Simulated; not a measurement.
# YRePt: a trial structure relaxed, part 2 of 3

Aim: relax a trial structure of YRePt and see where it ends.

DFT PBE, scalar-relativistic, plane waves, PAW. Earlier steps stand in the parts before.

### 4 Spin check on a coarse mesh

The input, input.yaml:

```yaml
crystal:
  lattice:
    - [4.3604224013, 0.0, 0.0]
    - [-2.1802112007, 3.7762365708, 0.0]
    - [0.0, 0.0, 3.8089483492]
  atoms:
    - { symbol: "Y", position: [0.0, 0.0, 0.5] }
    - { symbol: Re, position: [0.6666666667, 0.3333333333, 0.0], spin: 1.0 }
    - { symbol: Pt, position: [0.3333333333, 0.6666666667, 0.0] }
basis:
  ecutwfc: 420
kpoints:
  mp_grid: { grid: [6, 6, 4] }
hamiltonian:
  xc: pbe
scf:
  occupations: { method: gaussian, width: 0.1 }
  lower_state_search: "off"
output:
  forces: true
  stress: true
  eigenvalues: true
  populations: true
magnetization:
  spin_polarized: true
```

Command:

```sh
dft run input.yaml --threads 1 --pin off --max-ram 2560MiB --backend cpu --events-out ev --progress --plain --runs-dir out
```

The program printed, cut to the lines that bear on the results:

```text
[...]
SCF converged after 16 iterations
Magnetization: 0.0000 μB (22.0000 up, 22.0000 down)
Absolute magnetization: 0.0000 μB (∫|ρ↑−ρ↓|, with the PAW one-centre terms)
Spin contamination: 0.0000 ħ² per cell (⟨S²⟩ above its minimum at these occupations)
Per-site moments (μB) at R_I (Å): [(3.3407417881106307e-9, 1.302140590180812), (2.818053356544404e-6, 1.038465056964025), (6.225280112391232e-7, 1.038465056964025)]
[...]
        0.050071       0.000000       0.000000
        0.000000       0.050071       0.000000
        0.000000       0.000000       0.028646
  P = ⅓ Tr σ = 0.0429 GPa (0.429 kbar)
--- Band table (eV; the first three rows and the last of 42) ---
[... band rows left out ...]
[...]
--- Löwdin populations: 3 sites ---
  site symbol       q [e]    m [muB]
     0      Y     10.8961    -0.0000
     1     Re     15.0232     0.0000
     2     Pt     17.7803     0.0000
  spilling = 0.006827 (of n_electrons = 44.000000)
```

Run time: 17 s. Hardware: 1 thread of Intel Xeon at 2.70GHz, shared host; peak memory 0.41 GiB.

By site:

| atom | Löwdin electrons |
| --- | --- |
| Y1 | 10.90 |
| Re2 | 15.02 |
| Pt3 | 17.78 |

The Löwdin counts miss 0.30 of the 44 electrons, which the atomic orbitals do not span, so they are no charges.

The same cell is solved with trial moments on Re. The largest site moment that stays is 0.00 μB and the cell's total 0.00 μB. The workflow keeps spin only above 0.25 μB on a site, so the next run goes without spin.

### 5 Final relaxation

The end of the coarse run is made exact in the group found at a tolerance of 0.06 Å and reduced to its primitive cell.

The input, input.yaml:

```yaml
crystal:
  lattice:
    - [4.3604224013, 0.0, 0.0]
    - [-2.1802112007, 3.7762365708, 0.0]
    - [0.0, 0.0, 3.8089483492]
  atoms:
    - { symbol: "Y", position: [0.0, 0.0, 0.5] }
    - { symbol: Re, position: [0.6666666667, 0.3333333333, 0.0] }
    - { symbol: Pt, position: [0.3333333333, 0.6666666667, 0.0] }
basis:
  ecutwfc: 420
kpoints:
  mp_grid: { grid: [12, 12, 12] }
hamiltonian:
  xc: pbe
scf:
  occupations: { method: gaussian, width: 0.1 }
output:
  forces: true
  stress: true
  eigenvalues: true
relax:
  adjacent_minimum: "off"
  f_tol: 0.01
  max_steps: 80
  cell: { stress_tol: 0.05 }
```

Command:

```sh
dft run input.yaml --threads 1 --pin off --max-ram 2560MiB --backend cpu --events-out ev --progress --plain --runs-dir out
```

The program printed:

```text
Warning: RAYON_NUM_THREADS=1 ignored (pool sized by the plan → 1); use --threads N
[... 10 set-up lines as earlier in the session ...]
Crystal: 3 atoms, lattice volume = 62.718 Å³
Basis set: ecut = 420 eV, 1207 PW (Γ), exchange–correlation on 60×60×54 points (8 copies of the dense FFT grid, shifted against one another)
Bands: 27, of which v1, the nominal top of the filled ones, is band 22 counted from 1 (21 counted from 0)
Symmetry: 12 space group operations
Space group: P-6m2 (ITA 187), of the structure as read, at distance tolerance 4.0e-5 Å
k-points: 133 of 1728 (time reversal used)
[... 10 set-up lines as earlier in the session ...]
SCF iter   1: F=—  HF=-27240.223978 eV  |F-HF|=—  |Δ(HF+E_count)|=         —  Δρ=6.73e-3  dr2=3.89e-2  ethr=1.77e-3  ⟨swp⟩=4.8  Hψ=12864  notcnv=0
preconditioner: auto → Kerker (q_TF=auto, 2.572 Å⁻¹)  [metal: Δε(μ)=0.015 eV  Ē_g=9.533 eV  σ=0.100 eV  W_gap=0.08  n_scr=20 (ndim 8)  ℏωp=23.9 eV  f_vac=0.000  D(μ)=4.55/eV (n_scr^D=46)]
SCF iter   2: F=—  HF=-27240.219587 eV  |F-HF|=—  |Δ(HF+E_count)|=   4.39e-3  Δρ=3.51e-3  dr2=1.18e-2  ethr=8.84e-5  ⟨swp⟩=1.0  Hψ=4655  notcnv=0
SCF iter   3: F=—  HF=-27240.217282 eV  |F-HF|=—  |Δ(HF+E_count)|=   2.31e-3  Δρ=6.23e-4  dr2=2.94e-4  ethr=2.68e-5  ⟨swp⟩=2.2  Hψ=4754  notcnv=0
SCF iter   4: F=—  HF=-27240.217222 eV  |F-HF|=—  |Δ(HF+E_count)|=   5.93e-5  Δρ=1.30e-4  dr2=2.15e-5  ethr=6.68e-7  ⟨swp⟩=2.3  Hψ=5272  notcnv=0
SCF iter   5: F=—  HF=-27240.217223 eV  |F-HF|=—  |Δ(HF+E_count)|=   9.55e-7  Δρ=4.46e-5  dr2=1.58e-6  ethr=4.88e-8  ⟨swp⟩=2.3  Hψ=4931  notcnv=0
SCF iter   6: F=—  HF=-27240.217223 eV  |F-HF|=—  |Δ(HF+E_count)|=   8.51e-8  Δρ=9.56e-6  dr2=1.02e-7  ethr=3.59e-9  ⟨swp⟩=2.5  Hψ=5265  notcnv=0
SCF iter   7: F=-27240.217223 eV  HF=-27240.217223 eV  |F-HF|=2.90e-9  |Δ(HF+E_count)|=   6.78e-9  Δρ=2.76e-6  dr2=7.03e-9  ethr=2.27e-10  ⟨swp⟩=4.8  Hψ=11349  notcnv=0
SCF 1 converged in 7 iterations: F = -27240.217223 eV  dr2 = 7.03e-9
relax step   1: F+E_penalty+E_count = -27240.21722332 eV  Δ(F+E_penalty+E_count) = +0.000e0 eV  max|allowed force component| = 8.018e-17 eV/Å  Δτ_max = 0.0000 Å  P = +0.120 GPa  Ω = 62.718 Å³  (7 SCF iters, dr2 threshold 1.00e-7 eV, accepted)
Crystal: 3 atoms, lattice volume = 63.804 Å³
Basis set: ecut = 420 eV, 1243 PW (Γ), exchange–correlation on 60×60×54 points (8 copies of the dense FFT grid, shifted against one another)
[... 2 set-up lines as earlier in the session ...]
iter 1 solved again at ethr=2.33e-5 eV; its pass at ethr=3.10e-3 eV (dr2=1.03e-2 eV) is discarded
SCF iter   1: F=—  HF=-27240.241751 eV  |F-HF|=—  |Δ(HF+E_count)|=         —  Δρ=4.06e-3  dr2=1.00e-2  ethr=2.33e-5  ⟨swp⟩=2.0  Hψ=18731  notcnv=0
preconditioner: auto → Kerker (q_TF=auto, 2.564 Å⁻¹)  [metal: Δε(μ)=0.003 eV  Ē_g=9.540 eV  σ=0.100 eV  W_gap=0.02  n_scr=20 (ndim 8)  ℏωp=23.7 eV  f_vac=0.000  D(μ)=3.89/eV (n_scr^D=40)]
SCF iter   2: F=—  HF=-27240.240459 eV  |F-HF|=—  |Δ(HF+E_count)|=   1.29e-3  Δρ=2.30e-3  dr2=3.35e-3  ethr=2.27e-5  ⟨swp⟩=1.0  Hψ=3592  notcnv=0
SCF iter   3: F=—  HF=-27240.239832 eV  |F-HF|=—  |Δ(HF+E_count)|=   6.27e-4  Δρ=3.08e-4  dr2=7.67e-5  ethr=7.61e-6  ⟨swp⟩=2.1  Hψ=4522  notcnv=0
SCF iter   4: F=—  HF=-27240.239832 eV  |F-HF|=—  |Δ(HF+E_count)|=   5.34e-7  Δρ=7.46e-5  dr2=4.04e-6  ethr=1.74e-7  ⟨swp⟩=2.0  Hψ=4894  notcnv=0
iter 5 did not close the SCF: its close was put off for the readings that it lacked (scf_convergence_deferred on its scf_iter line)
SCF iter   5: F=-27240.239832 eV  HF=-27240.239832 eV  |F-HF|=2.20e-8  |Δ(HF+E_count)|=   2.17e-7  Δρ=1.58e-5  dr2=1.76e-7  ethr=9.19e-9  ⟨swp⟩=2.3  Hψ=4700  notcnv=0
SCF iter   6: F=-27240.239832 eV  HF=-27240.239832 eV  |F-HF|=6.80e-10  |Δ(HF+E_count)|=   2.38e-8  Δρ=4.10e-6  dr2=1.12e-8  ethr=4.00e-10  ⟨swp⟩=2.1  Hψ=12684  notcnv=0
the search or the solves at the SCF's close seem to have found levels that the self-consistency loop had missed (the run counts 1). By its estimate they hold under 1e-12 electrons; where the run keeps them, the occupations were computed again with them
SCF 2 converged in 6 iterations: F = -27240.239832 eV  dr2 = 1.12e-8
relax step   2: F+E_penalty+E_count = -27240.23983215 eV  Δ(F+E_penalty+E_count) = -2.261e-2 eV  max|allowed force component| = 6.785e-17 eV/Å  Δτ_max = 0.0000 Å  P = -0.356 GPa  Ω = 63.804 Å³  energy of the carried Pulay correction = -3.087e-4 eV  (6 SCF iters, dr2 threshold 3.00e-7 eV, accepted)
Crystal: 3 atoms, lattice volume = 63.236 Å³
Basis set: ecut = 420 eV, 1231 PW (Γ), exchange–correlation on 60×60×54 points (8 copies of the dense FFT grid, shifted against one another)
iter 1 solved again at ethr=4.35e-5 eV; its pass at ethr=3.10e-3 eV (dr2=1.91e-2 eV) is discarded
SCF iter   1: F=—  HF=-27240.222277 eV  |F-HF|=—  |Δ(HF+E_count)|=         —  Δρ=4.62e-3  dr2=1.91e-2  ethr=4.35e-5  ⟨swp⟩=1.4  Hψ=18095  notcnv=0
preconditioner: auto → Kerker (q_TF=auto, 2.568 Å⁻¹)  [metal: Δε(μ)=0.008 eV  Ē_g=9.661 eV  σ=0.100 eV  W_gap=0.04  n_scr=20 (ndim 8)  ℏωp=23.8 eV  f_vac=0.000  D(μ)=3.03/eV (n_scr^D=20)]
SCF iter   2: F=—  HF=-27240.220736 eV  |F-HF|=—  |Δ(HF+E_count)|=   1.54e-3  Δρ=2.44e-3  dr2=5.07e-3  ethr=4.33e-5  ⟨swp⟩=1.0  Hψ=3591  notcnv=0
SCF iter   3: F=—  HF=-27240.220278 eV  |F-HF|=—  |Δ(HF+E_count)|=   4.59e-4  Δρ=3.26e-4  dr2=7.00e-5  ethr=1.15e-5  ⟨swp⟩=1.9  Hψ=4209  notcnv=0
SCF iter   4: F=—  HF=-27240.220286 eV  |F-HF|=—  |Δ(HF+E_count)|=   8.33e-6  Δρ=8.54e-5  dr2=9.07e-6  ethr=1.59e-7  ⟨swp⟩=2.2  Hψ=5147  notcnv=0
SCF iter   5: F=—  HF=-27240.220285 eV  |F-HF|=—  |Δ(HF+E_count)|=   6.38e-7  Δρ=2.81e-5  dr2=9.53e-7  ethr=2.06e-8  ⟨swp⟩=2.2  Hψ=4579  notcnv=0
SCF iter   6: F=-27240.220285 eV  HF=-27240.220285 eV  |F-HF|=2.49e-8  |Δ(HF+E_count)|=   1.87e-7  Δρ=8.41e-6  dr2=6.04e-8  ethr=6.82e-10  ⟨swp⟩=4.7  Hψ=12800  notcnv=0
SCF 3 converged in 6 iterations: F = -27240.220285 eV  dr2 = 6.04e-8
relax step   3: F+E_penalty+E_count = -27240.22028509 eV  Δ(F+E_penalty+E_count) = +1.955e-2 eV  max|allowed force component| = 7.401e-17 eV/Å  Δτ_max = 0.0000 Å  P = +3.712 GPa  Ω = 63.236 Å³  energy of the carried Pulay correction = +2.373e-5 eV  (6 SCF iters, dr2 threshold 3.00e-7 eV, rejected (line search))
Crystal: 3 atoms, lattice volume = 64.141 Å³
Basis set: ecut = 420 eV, 1255 PW (Γ), exchange–correlation on 60×60×54 points (8 copies of the dense FFT grid, shifted against one another)
iter 1 solved again at ethr=4.47e-5 eV; its pass at ethr=3.10e-3 eV (dr2=1.97e-2 eV) is discarded
SCF iter   1: F=—  HF=-27240.246096 eV  |F-HF|=—  |Δ(HF+E_count)|=         —  Δρ=4.18e-3  dr2=1.97e-2  ethr=4.47e-5  ⟨swp⟩=1.0  Hψ=20505  notcnv=0
preconditioner: auto → Kerker (q_TF=auto, 2.562 Å⁻¹)  [metal: Δε(μ)=0.006 eV  Ē_g=9.573 eV  σ=0.100 eV  W_gap=0.04  n_scr=20 (ndim 8)  ℏωp=23.6 eV  f_vac=0.000  D(μ)=3.56/eV (n_scr^D=28)]
SCF iter   2: F=—  HF=-27240.244045 eV  |F-HF|=—  |Δ(HF+E_count)|=   2.05e-3  Δρ=2.09e-3  dr2=4.89e-3  ethr=4.47e-5  ⟨swp⟩=1.0  Hψ=3591  notcnv=0
SCF iter   3: F=—  HF=-27240.243384 eV  |F-HF|=—  |Δ(HF+E_count)|=   6.61e-4  Δρ=3.28e-4  dr2=1.02e-4  ethr=1.11e-5  ⟨swp⟩=1.9  Hψ=4055  notcnv=0
SCF iter   4: F=—  HF=-27240.243366 eV  |F-HF|=—  |Δ(HF+E_count)|=   1.78e-5  Δρ=8.24e-5  dr2=9.16e-6  ethr=2.31e-7  ⟨swp⟩=2.1  Hψ=4691  notcnv=0
SCF iter   5: F=—  HF=-27240.243370 eV  |F-HF|=—  |Δ(HF+E_count)|=   3.70e-6  Δρ=2.19e-5  dr2=5.81e-7  ethr=2.08e-8  ⟨swp⟩=2.0  Hψ=4745  notcnv=0
SCF iter   6: F=—  HF=-27240.243372 eV  |F-HF|=—  |Δ(HF+E_count)|=   2.60e-6  Δρ=6.56e-6  dr2=4.85e-8  ethr=1.32e-9  ⟨swp⟩=2.2  Hψ=4491  notcnv=0
SCF iter   7: F=—  HF=-27240.243372 eV  |F-HF|=—  |Δ(HF+E_count)|=   5.13e-9  Δρ=1.66e-6  dr2=2.52e-9  ethr=1.10e-10  ⟨swp⟩=2.0  Hψ=4555  notcnv=0
SCF iter   8: F=—  HF=-27240.243372 eV  |F-HF|=—  |Δ(HF+E_count)|=  1.02e-10  Δρ=3.15e-7  dr2=7.65e-11  ethr=5.73e-12  ⟨swp⟩=2.1  Hψ=5062  notcnv=0
SCF iter   9: F=-27240.243372 eV  HF=-27240.243372 eV  |F-HF|=0.00e0  |Δ(HF+E_count)|=  1.82e-11  Δρ=7.03e-8  dr2=2.80e-12  ethr=1.00e-12  ⟨swp⟩=5.0  Hψ=14271  notcnv=0
SCF 4 converged in 9 iterations: F = -27240.243372 eV  dr2 = 2.80e-12
relax step   4: F+E_penalty+E_count = -27240.24337214 eV  Δ(F+E_penalty+E_count) = -3.540e-3 eV  max|allowed force component| = 8.018e-17 eV/Å  Δτ_max = 0.0000 Å  P = -0.214 GPa  Ω = 64.141 Å³  energy of the carried Pulay correction = -3.900e-4 eV  (9 SCF iters, accepted)
Crystal: 3 atoms, lattice volume = 64.109 Å³
iter 1 solved again at ethr=1.73e-7 eV; its pass at ethr=3.10e-3 eV (dr2=7.60e-5 eV) is discarded
SCF iter   1: F=—  HF=-27240.243517 eV  |F-HF|=—  |Δ(HF+E_count)|=         —  Δρ=2.56e-4  dr2=6.10e-5  ethr=1.73e-7  ⟨swp⟩=2.1  Hψ=16506  notcnv=0
preconditioner: auto → Kerker (q_TF=auto, 2.562 Å⁻¹)  [metal: Δε(μ)=0.008 eV  Ē_g=9.565 eV  σ=0.100 eV  W_gap=0.04  n_scr=20 (ndim 8)  ℏωp=23.6 eV  f_vac=0.000  D(μ)=3.47/eV (n_scr^D=26)]
SCF iter   2: F=—  HF=-27240.243520 eV  |F-HF|=—  |Δ(HF+E_count)|=   2.64e-6  Δρ=1.29e-4  dr2=1.40e-5  ethr=1.39e-7  ⟨swp⟩=1.0  Hψ=3591  notcnv=0
SCF iter   3: F=—  HF=-27240.243518 eV  |F-HF|=—  |Δ(HF+E_count)|=   1.52e-6  Δρ=2.31e-5  dr2=5.21e-7  ethr=3.18e-8  ⟨swp⟩=1.0  Hψ=3592  notcnv=0
iter 4 did not close the SCF: its close was put off for the readings that it lacked (scf_convergence_deferred on its scf_iter line)
SCF iter   4: F=-27240.243518 eV  HF=-27240.243518 eV  |F-HF|=1.76e-8  |Δ(HF+E_count)|=   6.48e-8  Δρ=6.08e-6  dr2=4.55e-8  ethr=1.18e-9  ⟨swp⟩=1.6  Hψ=3696  notcnv=0
iter 5 did not close the SCF: its close was put off for the readings that it lacked (scf_convergence_deferred on its scf_iter line)
SCF iter   5: F=-27240.243518 eV  HF=-27240.243518 eV  |F-HF|=4.30e-9  |Δ(HF+E_count)|=   6.48e-9  Δρ=2.56e-6  dr2=6.67e-9  ethr=1.03e-10  ⟨swp⟩=2.1  Hψ=5163  notcnv=0
SCF iter   6: F=-27240.243518 eV  HF=-27240.243518 eV  |F-HF|=3.09e-10  |Δ(HF+E_count)|=   1.52e-9  Δρ=7.73e-7  dr2=6.22e-10  ethr=1.52e-11  ⟨swp⟩=1.4  Hψ=9810  notcnv=0
SCF 5 converged in 6 iterations: F = -27240.243518 eV  dr2 = 6.22e-10
relax step   5: F+E_penalty+E_count = -27240.24351806 eV  Δ(F+E_penalty+E_count) = -1.459e-4 eV  max|allowed force component| = 2.776e-17 eV/Å  Δτ_max = 0.0000 Å  P = +0.003 GPa  Ω = 64.109 Å³  energy of the carried Pulay correction = -3.714e-4 eV  (6 SCF iters, dr2 threshold 2.61e-7 eV, accepted)
Initial wavefunctions: pseudopotential atomic-orbital guess (no wavefunctions were taken with the density)
iter 1 solved again at ethr=1.36e-7 eV; its pass at ethr=3.10e-3 eV (dr2=5.97e-5 eV) is discarded
SCF iter   1: F=—  HF=-27240.243943 eV  |F-HF|=—  |Δ(HF+E_count)|=         —  Δρ=1.07e-4  dr2=6.15e-7  ethr=1.36e-7  ⟨swp⟩=3.0  Hψ=21728  notcnv=0
preconditioner: auto → Kerker (q_TF=auto, 2.562 Å⁻¹)  [metal: Δε(μ)=0.008 eV  Ē_g=9.566 eV  σ=0.100 eV  W_gap=0.04  n_scr=20 (ndim 8)  ℏωp=23.6 eV  f_vac=0.000  D(μ)=3.48/eV (n_scr^D=26)]
SCF iter   2: F=—  HF=-27240.243963 eV  |F-HF|=—  |Δ(HF+E_count)|=   2.03e-5  Δρ=5.48e-5  dr2=1.57e-7  ethr=1.40e-9  ⟨swp⟩=2.2  Hψ=5548  notcnv=0
SCF iter   3: F=—  HF=-27240.243968 eV  |F-HF|=—  |Δ(HF+E_count)|=   4.04e-6  Δρ=2.60e-6  dr2=9.64e-10  ethr=3.56e-10  ⟨swp⟩=2.0  Hψ=6394  notcnv=0
iter 4 did not close the SCF: its close was put off for the readings that it lacked (scf_convergence_deferred on its scf_iter line)
SCF iter   4: F=-27240.243968 eV  HF=-27240.243968 eV  |F-HF|=2.18e-11  |Δ(HF+E_count)|=   2.97e-9  Δρ=2.44e-7  dr2=2.71e-11  ethr=2.19e-12  ⟨swp⟩=2.0  Hψ=4923  notcnv=0
iter 5 did not close the SCF: its close was put off for the readings that it lacked (scf_convergence_deferred on its scf_iter line)
SCF iter   5: F=-27240.243968 eV  HF=-27240.243968 eV  |F-HF|=7.28e-12  |Δ(HF+E_count)|=  2.91e-11  Δρ=4.95e-8  dr2=2.47e-12  ethr=1.00e-12  ⟨swp⟩=1.0  Hψ=3591  notcnv=0
iter 6 did not close the SCF: its close was put off for the readings that it lacked (scf_convergence_deferred on its scf_iter line)
SCF iter   6: F=-27240.243968 eV  HF=-27240.243968 eV  |F-HF|=3.64e-12  |Δ(HF+E_count)|=  3.64e-12  Δρ=1.64e-8  dr2=2.89e-13  ethr=1.00e-12  ⟨swp⟩=1.0  Hψ=3591  notcnv=0
iter 7 did not close the SCF: its close was put off for the readings that it lacked (scf_convergence_deferred on its scf_iter line)
SCF iter   7: F=-27240.243968 eV  HF=-27240.243968 eV  |F-HF|=1.82e-11  |Δ(HF+E_count)|=  1.46e-11  Δρ=4.75e-9  dr2=2.38e-14  ethr=1.00e-12  ⟨swp⟩=1.0  Hψ=3591  notcnv=0
SCF iter   8: F=-27240.243968 eV  HF=-27240.243968 eV  |F-HF|=7.28e-12  |Δ(HF+E_count)|=  3.64e-12  Δρ=8.63e-10  dr2=4.08e-16  ethr=1.00e-12  ⟨swp⟩=2.0  Hψ=9991  notcnv=0
SCF 6 converged in 8 iterations: F = -27240.243968 eV  dr2 = 4.08e-16
relax step   6: F+E_penalty+E_count = -27240.24396753 eV  Δ(F+E_penalty+E_count) = -4.495e-4 eV  max|allowed force component| = 1.850e-17 eV/Å  Δτ_max = 0.0000 Å  P = +0.007 GPa  Ω = 64.109 Å³  stress off target by 2.03e-2 GPa  SCF on the basis re-selected at this cell (its energy is not comparable with the rows above)  (8 SCF iters)
basis re-selected at this cell: Δ(F+E_penalty+E_count) = -4.495e-4 eV, ΔP = +0.005 GPa vs the last step (what re-selecting the basis moved, of the pressure what is left beyond the Pulay correction that the steps carried, after the strain that the cell walked since its last selection, with what the two solves' SCF thresholds leave and, on support functions, any second-order correction that the steps lacked; it is no measure of the basis error at this ecutwfc). This SCF's stress stands 2.03e-2 GPa from its target on what of the cell is left free (relax.cell.stress_tol is 5.00e-2 GPa) and its largest allowed force component is 1.85e-17 eV/Å (relax.f_tol is 1.00e-2 eV/Å): within both
SCF converged after 8 iterations
Free energy (F): -27240.243968 eV
Harris-Foulkes:  -27240.243968 eV  (|F-HF|=7.28e-12)
Internal energy: -27240.226588 eV  (E = F + TS)
E sigma→0 (E₀):  -27240.235278 eV
Entropy (-TS):   -0.017380 eV (-5.793 meV/atom)
Fermi energy:    15.499228 eV
--- Per-component energies (eV) ---
  E_band       = -526.630877
  E_kinetic    = 1480.354135
  E_local      = -3971.074146  (includes V_loc(G=0)·N_el)
  E_nonlocal   = 298.901550
  E_hartree    = 1478.371429
  E_xc         = -837.995913
  E_vxc        = -804.545014  (∫ρ·V_xc dr)
  E_paw        = -20938.949681  (= ΣΔE_a)
  E_vpaw       = -487.010403  (= ΣTr[D̂ρ^β])
  E_aug_tail   = 0.000142  (compensation charges beyond the density's cutoff)
  E_ewald      = -4749.834104
  E_smearing   = -0.017380  (= −TS)
  E_closure    = -0.000000  (closes the sum)
  Σ components = -27240.243968   (vs F -27240.243968, Δ=0.00e0)
--- Forces (eV/Å), atoms counted from 1 ---
  atom   1  Y      0.00000000    -0.00000000    -0.00000000
  atom   2  Re     0.00000000     0.00000000    -0.00000000
  atom   3  Pt    -0.00000000    -0.00000000     0.00000000
  max |Σ_I F_I| component: 5.55e-17 eV/Å
--- Stress (GPa, compression-positive) ---
        0.001067       0.000000      -0.000000
        0.000000       0.001067      -0.000000
       -0.000000      -0.000000       0.020266
  P = ⅓ Tr σ = 0.0075 GPa (0.075 kbar)
--- Band table (eV; the first three rows and the last of 133) ---
  k-point 0: bands = ["-83.5289", "-64.1506", "-37.8433", "-37.8433", "-37.5028", "-26.7661", "-26.0973", "-26.0973", "-25.9865", "-6.7636", "-6.7636", "-6.6827", "7.8540", "10.7924", "11.6026", "11.6026", "11.7533", "11.7533", "13.7022", "13.7022", "14.2845", "14.9666", "14.9666", "17.0602", "17.0602", "17.8911", "19.4031"]
  k-point 1: bands = ["-83.5289", "-64.1506", "-37.8433", "-37.8433", "-37.5029", "-26.7665", "-26.0972", "-26.0972", "-25.9862", "-6.7631", "-6.7631", "-6.6927", "7.9242", "10.8439", "11.5681", "11.5681", "11.7299", "11.7299", "13.6586", "13.6586", "14.3425", "15.0030", "15.0030", "17.1927", "17.1927", "17.8901", "19.0871"]
  k-point 2: bands = ["-83.5289", "-64.1506", "-37.8433", "-37.8433", "-37.5033", "-26.7676", "-26.0971", "-26.0971", "-25.9853", "-6.7616", "-6.7616", "-6.7198", "8.1226", "10.9982", "11.4800", "11.4800", "11.6612", "11.6612", "13.5702", "13.5702", "14.4930", "15.0716", "15.0716", "17.5705", "17.5705", "17.5978", "18.7021"]
  k-point 132: bands = ["-83.5288", "-64.1511", "-37.8468", "-37.8339", "-37.5045", "-26.7561", "-26.1150", "-26.0872", "-25.9966", "-6.8058", "-6.8017", "-6.7966", "9.9965", "10.6952", "10.7436", "11.0469", "11.7630", "13.1026", "13.5151", "13.5202", "15.2104", "15.9333", "16.0167", "16.2935", "16.6111", "16.8300", "18.1906"]
--- Relaxed structure (5 steps of the walk, 4 accepted, 1 SCFs on fresh bases) ---
  F+E_penalty+E_count = -27240.24396753 eV   max|allowed force component| = 1.850e-17 eV/Å   (the final SCF, on the basis selected at the relaxed cell)
  cell:  # Å, volume = 64.1094 Å³
    - [4.310771566223071, 2.8538811100452524e-11, 0.0]
    - [-2.155385783136251, 3.733237686246542, 0.0]
    - [0.0, 0.0, 3.9836460542095873]
  atoms:
    - { symbol: Y, position: [2.346295551771497e-34, 2.2667246822707193e-35, 0.5000000000000001] }
    - { symbol: Re, position: [0.6666666666666667, 0.33333333333333337, 0.0] }
    - { symbol: Pt, position: [0.33333333333333337, 0.6666666666666667, 0.0] }
```

It took 2.5 min on 1 thread of Intel Xeon at 2.70GHz, shared host; peak memory 0.56 GiB.

Step by step:

```
step  E - E(step 1) (eV/cell)  largest force component (eV/Å)  pressure (GPa)  volume (Å³)
   1                   0.0000                          0.0000            0.12        62.72
   2                  -0.0226                          0.0000           -0.36        63.80
   3                  -0.0031                          0.0000            3.71        63.24
   4                  -0.0261                          0.0000           -0.21        64.14
   5                  -0.0263                          0.0000            0.00        64.11
   6                  -0.0267                          0.0000            0.01        64.11
```

Step 1 is the start. Step 6 repeats the geometry before it on a plane-wave basis chosen anew for that cell, so its energy need not be comparable with the rows above. Step 3 was tried and not accepted.

|  | before | after | change |
| --- | --- | --- | --- |
| a (Å) | 4.360 | 4.311 | -1.1 % |
| b (Å) | 4.360 | 4.311 | -1.1 % |
| c (Å) | 3.809 | 3.984 | +4.6 % |
| volume (Å³/atom) | 20.91 | 21.37 | +2.2 % |
| shortest distance (Å) | 2.517 | 2.489 | -1.1 % |
| space group (0.01 Å) | P-6m2 | P-6m2 | same |

Forces and stress were held to the start's 12 operations: a distortion of lower symmetry was not tested.

(Continued in part 3 of 3.)
